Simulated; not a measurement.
# InSb (010): surface energy and levels

The task, for InSb: compute energy, relaxation and work function or band edges of the (010) face.

Program: an electronic-structure code. Level of theory: DFT PBEsol, scalar-relativistic, plane waves, PAW. These are calculated values, not measurements.

1 further run of the same task is left out (set aside as unsound or not needed).

**1. The structure to begin with**

The structure is hexagonal, space group P6_3mc (No. 186). Conventional cell: a = 4.597 Å, b = 4.597 Å, c = 7.567 Å, α = 90.00°, β = 90.00°, γ = 120.00°. Around In (site symmetry 3m) lie 4 Sb at 2.82 to 2.83 Å. Sb (site symmetry 3m) is surrounded by 4 In at 2.82 to 2.83 Å.

Coordinates:

```cif
data_structure
_symmetry_space_group_name_H-M 'P6_3mc'
_symmetry_Int_Tables_number 186
_cell_length_a 4.5970
_cell_length_b 4.5970
_cell_length_c 7.5667
_cell_angle_alpha 90.000
_cell_angle_beta 90.000
_cell_angle_gamma 120.000
_cell_volume 138.48
loop_
_atom_site_label
_atom_site_type_symbol
_atom_site_symmetry_multiplicity
_atom_site_Wyckoff_symbol
_atom_site_fract_x
_atom_site_fract_y
_atom_site_fract_z
_atom_site_occupancy
In1 In 2 b 0.66667 0.33333 0.98798 1
Sb1 Sb 2 b 0.66667 0.33333 0.36202 1
```

It goes back to an entry of the Materials Project, which need not be the stable form.

This cell was relaxed beforehand with the same method: volume 34.62 Å³/atom, gap on the mesh none (metal).

**2. Bulk reference on the slab's mesh**

The input, input.yaml:

```yaml
crystal:
  lattice:
    - [4.5964839877, 0.0, 0.0]
    - [0.0, 7.5667297373, 0.0]
    - [2.2982419938, 0.0, 3.9819081949]
  atoms:
    - { symbol: In, position: [0.6668612007, 0.5120245912, 0.6662775985] }
    - { symbol: In, position: [0.3331387993, 0.0120245912, 0.3337224015] }
    - { symbol: Sb, position: [0.6664712542, 0.1379754088, 0.6670574916] }
    - { symbol: Sb, position: [0.3335287458, 0.6379754088, 0.3329425084] }
basis:
  ecutwfc: 420
kpoints:
  mp_grid: { grid: [8, 5, 9] }
hamiltonian:
  xc: pbesol
scf:
  occupations: { method: gaussian, width: 0.1 }
output:
  forces: true
  stress: true
  eigenvalues: true
```

Command:

```
$ dft run input.yaml --threads 1 --pin off --max-ram 2560MiB --backend cpu --events-out ev --progress --plain --runs-dir out
```

Output, shortened:

```text
Warning: crystal.symmetry: narrowed to the stabiliser of the k-point mesh — unitary ops 4 → 2; excluded 2 operations that carry a point of the 8×5×9 mesh (shift [0, 0, 0]) off the mesh (the run samples exactly the mesh kpoints.mp_grid names, as under crystal.symmetry.detect: false, and [...]
Warning: RAYON_NUM_THREADS=1 ignored (pool sized by the plan → 1); use --threads N
[...]
Pseudopotentials: kind: paw
Pseudopotential: In, paw, valence charge 13, recommended cutoff 420 eV (normal), In.paw
Pseudopotential: Sb, paw, valence charge 15, recommended cutoff 420 eV (normal), Sb.paw
Functional definition: PBEsol
[...]
Crystal: 4 atoms, lattice volume = 138.492 Å³
Basis set: ecut = 420 eV, 2743 PW (Γ), exchange–correlation on 64×108×64 points (8 copies of the dense FFT grid, shifted against one another)
[...]
SCF iter   7: F=-23867.257579 eV  HF=-23867.257579 eV  |F-HF|=8.62e-8  |Δ(HF+E_count)|=   3.81e-7  Δρ=4.41e-6  dr2=3.54e-8  ethr=1.79e-10  ⟨swp⟩=10.0  Hψ=17109  notcnv=0
[...]
SCF converged after 7 iterations
Free energy (F): -23867.257579 eV
[...]
E sigma→0 (E₀):  -23867.257355 eV
Entropy (-TS):   -0.000447 eV (-0.112 meV/atom)
Fermi energy:    7.085693 eV
[...]
--- Forces (eV/Å), atoms counted from 1 ---
  atom   1  In     0.00008979    -0.00022438     0.00213221
  atom   2  In    -0.00008979    -0.00022438    -0.00213221
  atom   3  Sb     0.00014921     0.00022159     0.00104958
  atom   4  Sb    -0.00014921     0.00022159    -0.00104958
[...]
--- Stress (GPa, compression-positive) ---
        0.012115       0.000000       0.000808
        0.000000      -0.012758       0.000000
        0.000808       0.000000      -0.021873
  P = ⅓ Tr σ = -0.0075 GPa (-0.075 kbar)
--- Band table (eV; the first three rows and the last of 111) ---
[...]
```

Wall time 29 s (1 thread of Oxide Virtual Turin-like (Zen 5), shared host); peak memory 0.67 GiB.

The bulk reference has the slab's in-plane cell, mesh and smearing. Its energy with the smearing taken to zero: -5966.8143 eV/atom.

**3. The (010) slab**

Planes are indexed in the bulk's conventional cell (Cmc2_1 (No. 36)), a = 4.596 Å, b = 7.964 Å, c = 7.567 Å, α = 90.00°, β = 90.00°, γ = 90.00°.

Cut from the relaxed bulk: a (010) slab, 9.3 Å thick as cut, with 15 Å of vacuum; its outer planes are InSb (top) and InSb (bottom).

The slab as cut. Layers, bottom to top:

```
plane  atoms per cell  height over the lowest (Å)
    1            InSb                        0.00
    2            InSb                        1.33
    3            InSb                        3.98
    4            InSb                        5.31
    5            InSb                        7.96
    6            InSb                        9.29
```

(Continued in part 2 of 3.)
